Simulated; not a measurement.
# InSe: response to strain

Aim: deform InSe (equal xx and yy strain of +2 %) and compute stress, forces and field gradients with LAPW, PAW and all-electron datasets made for the crystal.

Program: an electronic-structure code. Level of theory: DFT PBE, scalar-relativistic. These are calculated values, not measurements.

### 1 The starting structure

It takes space group C2/m (No. 12, monoclinic). Conventional cell: a = 11.736 Å, b = 4.110 Å, c = 4.610 Å, α = 90.00°, β = 110.30°, γ = 90.00°. Around In (site symmetry m) lie 3 Se at 2.58 to 2.78 Å and 1 In at 2.74 Å. Se (site symmetry m) has 3 In at 2.58 to 2.78 Å as nearest neighbours.

Structure file:

```
CELL_PARAMETERS angstrom
5.86790 -2.05500 0.00000
5.86790 2.05500 0.00000
-1.59942 0.00000 4.32366
ATOMIC_POSITIONS crystal
In 0.88400 0.88400 0.00500
In 0.11600 0.11600 0.99500
Se 0.66000 0.66000 0.64200
Se 0.34000 0.34000 0.35800
```

Atoms are numbered in the order of the input: In1, In2, Se3, Se4.

### 2 The deformed structure

Space group C2/m before, C2/m after.

### 3 All-electron LAPW

File input.yaml:

```yaml
crystal:
  lattice:
    - [5.9852607301, -2.0961, 0.0]
    - [5.9852607301, 2.0961, 0.0]
    - [-1.6314040101, 0.0, 4.3236564064]
  atoms:
    - { symbol: In, position: [0.884, 0.884, 0.005] }
    - { symbol: In, position: [0.116, 0.116, 0.995] }
    - { symbol: Se, position: [0.66, 0.66, 0.642] }
    - { symbol: Se, position: [0.34, 0.34, 0.358] }
kpoints:
  mp_grid: { grid: [7, 7, 6] }
  band_path:
    path:
      - [0.0, 0.0, 0.0]
      - [-0.2850271597, 0.2850271597, 0.0]
      - [-0.7149728403, -0.2850271597, 0.0]
      - [-0.5, -0.5, 0.0]
      - [0.0, 0.0, 0.0]
      - [-0.5, -0.5, 0.5]
      - [-0.7470038113, -0.2529961887, 0.5]
      - [-0.2529961887, 0.2529961887, 0.5]
      - [0.0, 0.0, 0.5]
    npoints: 5
scf:
  occupations: { method: fermi_dirac, width: 0.02 }
hamiltonian:
  xc: pbe
  pseudopotentials: { kind: all_electron, lapw: { basis_error: 0.0005 } }
output:
  forces: true
  stress: true
  eigenvalues: true
```

The run is started by

```
> dft run input.yaml --threads 1 --pin off --max-ram 4096MiB --backend cpu --events-out ev --progress --plain --runs-dir out
```

Output (excerpt; [...] marks lines left out):

```text
LAPW: plane waves up to 8.888 Å⁻¹, error target 5.0e-4 eV per atom; small_component_spin mean_spin; Se in spheres of 1.259 Å, 24 of its electrons in bands, Dirac shells []; In in spheres of 1.354 Å, 21 of its electrons in bands, Dirac shells []
[...]
Pseudopotentials: kind: all_electron
Pseudopotential: In, LAPW, valence charge 21, Koelling and Harmon's equation, gaussian nucleus
Pseudopotential: Se, LAPW, valence charge 24, Koelling and Harmon's equation, gaussian nucleus
Functional definition: PBE
[...]
Crystal: 4 atoms, lattice volume = 108.487 Å³
Basis set: ecut = 300.9748583985801 eV, 1283 PW (Γ), FFT grids on a1−a2, a2, a3, exchange–correlation at level 2
Bands: 54, of which v1, the nominal top of the filled ones, is band 45 counted from 1 (44 counted from 0)
Symmetry: 4 space group operations
Space group: C2/m (ITA 12), of the structure as read, at distance tolerance 4.8e-5 Å
k-points: 88 of 294
[...]
SCF iter   1: F=—  HF=-452345.600169 eV  |F-HF|=—  |Δ(HF+E_count)|=         —  Δρ=2.71e-2  dr2=1.65e0  ethr=1.84e-3  ⟨swp⟩=2.0  Hψ=29946  notcnv=0
[...]
the basis was enlarged: its passes take 766.4 KiB over the memory plan, 1 of 1 planned eigensolver slots
[...]
SCF iter   9: F=-452345.094192 eV  HF=-452345.094192 eV  |F-HF|=1.38e-8  |Δ(HF+E_count)|=   4.01e-7  Δρ=5.07e-6  dr2=4.17e-8  ethr=3.50e-10  ⟨swp⟩=3.0  Hψ=14408  notcnv=0
[...]
NSCF: frozen V_eff on 41 k-points
SCF converged after 9 iterations
Free energy (F): -452345.094192 eV
[...]
E sigma→0 (E₀):  -452345.094192 eV
Fermi energy:    10.172032 eV
[...]
--- Forces (eV/Å), atoms counted from 1 ---
  atom   1  In    -0.18399994    -0.00000000     0.45851867
  atom   2  In     0.18399994     0.00000000    -0.45851867
  atom   3  Se    -0.66835848    -0.00000000     0.02246123
  atom   4  Se     0.66835848     0.00000000    -0.02246123
[...]
--- Stress (GPa, compression-positive) ---
        1.778134      -0.000000       2.005207
       -0.000000      -0.804454       0.000000
        2.005207       0.000000       0.499972
  P = ⅓ Tr σ = 0.4912 GPa (4.912 kbar)
--- Band table (eV; the first three rows and the last of 88) ---
[...]
```

Run time: 75 s. Hardware: 1 thread of Intel Xeon 6975P-C (Granite Rapids), shared host; peak memory 1.1 GiB.

Read from it: pressure 0.49 GPa; gap 0.80 eV; largest force 0.669 eV/Å.

### 4 PAW with frozen cores

File input.yaml:

```yaml
crystal:
  lattice:
    - [5.9852607301, -2.0961, 0.0]
    - [5.9852607301, 2.0961, 0.0]
    - [-1.6314040101, 0.0, 4.3236564064]
  atoms:
    - { symbol: In, position: [0.884, 0.884, 0.005] }
    - { symbol: In, position: [0.116, 0.116, 0.995] }
    - { symbol: Se, position: [0.66, 0.66, 0.642] }
    - { symbol: Se, position: [0.34, 0.34, 0.358] }
kpoints:
  mp_grid: { grid: [7, 7, 6] }
scf:
  occupations: { method: fermi_dirac, width: 0.02 }
hamiltonian:
  xc: pbe
  pseudopotentials: { kind: paw }
output:
  forces: true
  stress: true
  eigenvalues: true
  efg: { contact_densities: true }
```

The run is started by

```
> dft run input.yaml --threads 1 --pin off --max-ram 4096MiB --backend cpu --events-out ev --progress --plain --runs-dir out
```

Output (excerpt; [...] marks lines left out):

```text
In: output.efg is read without spin–orbit coupling, which moves field gradients at and beside such atoms by some per cent and up to a factor of two; PAW files take it under magnetization.noncollinear and magnetization.spin_orbit
[...]
Pseudopotentials: kind: paw
Pseudopotential: In, paw, valence charge 13, recommended cutoff 420 eV (normal)
Pseudopotential: Se, paw, valence charge 16, recommended cutoff 420 eV (normal)
Functional definition: PBE
[...]
Crystal: 4 atoms, lattice volume = 108.487 Å³
Basis set: ecut = 420 eV, 2115 PW (Γ), exchange–correlation on 90×90×64 points (8 copies of the dense FFT grid, shifted against one another)
Bands: 35, of which v1, the nominal top of the filled ones, is band 29 counted from 1 (28 counted from 0)
Symmetry: 4 space group operations
Space group: C2/m (ITA 12), of the structure as read, at distance tolerance 4.8e-5 Å
k-points: 88 of 294
[...]
--- Stress (GPa, compression-positive) ---
        1.771429      -0.000000       2.005630
       -0.000000      -0.810213       0.000000
        2.005630       0.000000       0.494965
  P = ⅓ Tr σ = 0.4854 GPa (4.854 kbar)
--- PAW observables at the nuclei: V_zz in 10²¹ V/m², potentials from the cell's mean, atoms counted from 1 ---
  atom   1  In V_zz =   -17.677557   η = 0.0309   by run symmetry: allowed
            electrostatic potential = -7936.923027 V   contact ρ = 1133029.243254 e/Å³
  atom   2  In V_zz =   -17.677557   η = 0.0309   by run symmetry: allowed
            electrostatic potential = -7936.923027 V   contact ρ = 1133029.243254 e/Å³
  atom   3  Se V_zz =    +8.470158   η = 0.4622   by run symmetry: allowed
            electrostatic potential = -4711.077209 V   contact ρ = 262887.237279 e/Å³
  atom   4  Se V_zz =    +8.470158   η = 0.4622   by run symmetry: allowed
            electrostatic potential = -4711.077209 V   contact ρ = 262887.237279 e/Å³
--- Band table (eV; the first three rows and the last of 88) ---
[...]
```

It took 10 s on 1 thread of Intel Xeon 6975P-C (Granite Rapids), shared host; peak memory 0.62 GiB.

In short: pressure 0.49 GPa; gap on the k mesh 0.80 eV; largest force 0.669 eV/Å; Vzz In1 -17.68 (η = 0.03), Se3 8.47 (η = 0.46) (10²¹ V/m²).

### 5 All-electron PAW on datasets made for the crystal

input.yaml, as its differences from that of step 4:

```diff
@@ -16,3 +16,3 @@
   xc: pbe
-  pseudopotentials: { kind: paw }
+  pseudopotentials: { kind: all_electron, datasets: crystal }
 output:
```

The run is started by

```
> dft run input.yaml --threads 1 --pin off --max-ram 4096MiB --backend cpu --events-out ev --progress --plain --runs-dir out
```

Output (excerpt; [...] marks lines left out):

```text
[...]
In: output.efg is read without spin–orbit coupling, which moves field gradients at and beside such atoms by some per cent and up to a factor of two; PAW files take it under magnetization.noncollinear and magnetization.spin_orbit
[...]
Pseudopotentials: kind: all_electron
Pseudopotential: In, paw, valence charge 21, recommended cutoff 240 eV (normal), Koelling and Harmon's equation, gaussian nucleus
Pseudopotential: Se, paw, valence charge 16, recommended cutoff 240 eV (normal), Koelling and Harmon's equation, gaussian nucleus
Functional definition: PBE
[...]
Crystal: 4 atoms, lattice volume = 108.487 Å³
Basis set: ecut = 240 eV, 899 PW (Γ), exchange–correlation on 72×72×48 points (8 copies of the dense FFT grid, shifted against one another)
Bands: 23, of which v1, the nominal top of the filled ones, is band 19 counted from 1 (18 counted from 0)
Symmetry: 4 space group operations
[...]
--- PAW observables at the nuclei: V_zz in 10²¹ V/m², potentials from the cell's mean, atoms counted from 1 ---
  atom   1  In V_zz =   -17.689268   η = 0.0298   by run symmetry: allowed
            electrostatic potential = -7936.825645 V   contact ρ = 1132970.357022 e/Å³
  atom   2  In V_zz =   -17.689268   η = 0.0298   by run symmetry: allowed
            electrostatic potential = -7936.825645 V   contact ρ = 1132970.357022 e/Å³
  atom   3  Se V_zz =    +8.534494   η = 0.4644   by run symmetry: allowed
            electrostatic potential = -4711.047440 V   contact ρ = 262957.686781 e/Å³
  atom   4  Se V_zz =    +8.534494   η = 0.4644   by run symmetry: allowed
            electrostatic potential = -4711.047440 V   contact ρ = 262957.686781 e/Å³
--- Band table (eV; the first three rows and the last of 88) ---
  k-point 0: bands = ["-4.8126", "-4.7837", "-4.5242", "-4.5085", "-4.4739", "-4.4706", "-4.4504", "-4.3759", "-4.3644", "-4.2303", "-3.4336", "-1.6293", "5.2513", "5.8679", "5.9120", "7.1872", "7.5702", "8.2004", "8.6695", "12.3566"]
[...]
```

It took 14 s on 1 thread of Intel Xeon 6975P-C (Granite Rapids), shared host; peak memory 0.82 GiB.

In short: pressure 0.49 GPa; gap on the k mesh 0.80 eV; largest force 0.669 eV/Å; Vzz In1 -17.69 (η = 0.03), Se3 8.53 (η = 0.46) (10²¹ V/m²).

### 6 Stress and forces compared

Stress (GPa, compression positive):

```tsv
method	xx	yy	zz	yz	xz	xy
LAPW	1.78	-0.80	0.50	0.00	2.01	0.00
PAW	1.77	-0.81	0.49	0.00	2.01	0.00
crystal datasets	1.78	-0.81	0.50	0.00	2.01	0.00
```

Forces (eV/Å):

```tsv
atom	LAPW x	LAPW y	LAPW z	PAW x	PAW y	PAW z	crystal datasets x	crystal datasets y	crystal datasets z
In1	-0.184	0.000	0.459	-0.184	0.000	0.459	-0.184	0.000	0.459
In2	0.184	0.000	-0.459	0.184	0.000	-0.459	0.184	0.000	-0.459
Se3	-0.668	0.000	0.022	-0.668	0.000	0.023	-0.668	0.000	0.022
Se4	0.668	0.000	-0.022	0.668	0.000	-0.023	0.668	0.000	-0.022
```

| method | pressure (GPa) | gap on the k mesh (eV) | largest force (eV/Å) | Vzz In1 (10²¹ V/m²) | Vzz Se3 (10²¹ V/m²) | SCF cycles, all passes |
| --- | --- | --- | --- | --- | --- | --- |
| LAPW | 0.49 | 0.80 | 0.669 | – | – | 9 |
| PAW | 0.49 | 0.80 | 0.669 | -17.68 | 8.47 | 7 |
| crystal datasets | 0.49 | 0.80 | 0.669 | -17.69 | 8.53 | 9 |

### 7 Summary of results

```
                                 quantity                                           value
                                 pressure  LAPW 0.49, PAW 0.49, crystal datasets 0.49 GPa
largest shear or deviatoric stress (LAPW)                                        2.01 GPa
```

In words: The largest part of the stress beyond the pressure is 2.01 GPa in size, in the xz component; the atoms are carried along and not relaxed. No run of the undeformed cell stands beside it, so the pressure holds what the given cell had before the change. PAW: stress within 0.01 GPa of LAPW, forces within 1 meV/Å. Crystal datasets: stress within 0.01 GPa of LAPW, forces within 1 meV/Å.
